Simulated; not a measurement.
# InGaSe2: the cost of one run

Program: an electronic-structure code. Level of theory: DFT PBE, scalar-relativistic, plane waves, PAW. These are calculated values, not measurements.

**1. The system as given**

Symmetry: I4/mcm, No. 140, tetragonal system. The conventional cell has a = 8.141 Å, b = 8.141 Å, c = 6.425 Å, α = 90.00°, β = 90.00°, γ = 90.00°. Around In (site symmetry 422) lie 2 In at 3.21 Å and 8 Se at 3.45 Å. Around Ga (site symmetry -42m) lie 4 Se at 2.46 Å. Se (site symmetry m2m) has 2 Ga at 2.46 Å and 4 In at 3.45 Å as nearest neighbours.

Coordinates:

```cif
data_structure
_symmetry_space_group_name_H-M 'P 1'
_symmetry_Int_Tables_number 1
_cell_length_a 6.5924
_cell_length_b 6.5924
_cell_length_c 6.5924
_cell_angle_alpha 103.738
_cell_angle_beta 103.738
_cell_angle_gamma 121.670
_cell_volume 212.93
loop_
_atom_site_label
_atom_site_type_symbol
_atom_site_fract_x
_atom_site_fract_y
_atom_site_fract_z
_atom_site_occupancy
In1 In 0.25000 0.25000 0.00000 1
In2 In 0.75000 0.75000 0.00000 1
Ga1 Ga 0.25000 0.75000 0.50000 1
Ga2 Ga 0.75000 0.25000 0.50000 1
Se1 Se 0.16227 0.66227 0.82453 1
Se2 Se 0.83773 0.33773 0.17547 1
Se3 Se 0.33773 0.16227 0.50000 1
Se4 Se 0.66227 0.83773 0.50000 1
```

The start is a polymorph listed in a database, not an invented cell.

**2. A first look at the guess**

Contents of input.yaml:

```yaml
crystal:
  lattice:
    - [-4.07054615, 4.07054615, 3.21264601]
    - [4.07054615, -4.07054615, 3.21264601]
    - [4.07054615, 4.07054615, -3.21264601]
  atoms:
    - { symbol: In, position: [0.25, 0.25, 0.0] }
    - { symbol: In, position: [0.75, 0.75, 0.0] }
    - { symbol: Ga, position: [0.25, 0.75, 0.5] }
    - { symbol: Ga, position: [0.75, 0.25, 0.5] }
    - { symbol: Se, position: [0.16226599, 0.66226599, 0.82453197] }
    - { symbol: Se, position: [0.83773401, 0.33773401, 0.17546803] }
    - { symbol: Se, position: [0.33773401, 0.16226599, 0.5] }
    - { symbol: Se, position: [0.66226599, 0.83773401, 0.5] }
basis:
  ecutwfc: 420
kpoints:
  mp_grid: { grid: [4, 4, 4] }
hamiltonian:
  xc: pbe
scf:
  occupations: { method: gaussian, width: 0.1 }
  lower_state_search: "off"
output:
  forces: true
  stress: true
  eigenvalues: true
```

The run is started by

```console
dft run input.yaml --threads 1 --pin off --max-ram 2560MiB --backend cpu --events-out ev --progress --plain --runs-dir out
```

Q: Estimate wall time and peak memory on 1 thread of AMD EPYC 9R45 (Zen 5), shared host.

About 5 s, with a peak of 0.57 GiB.
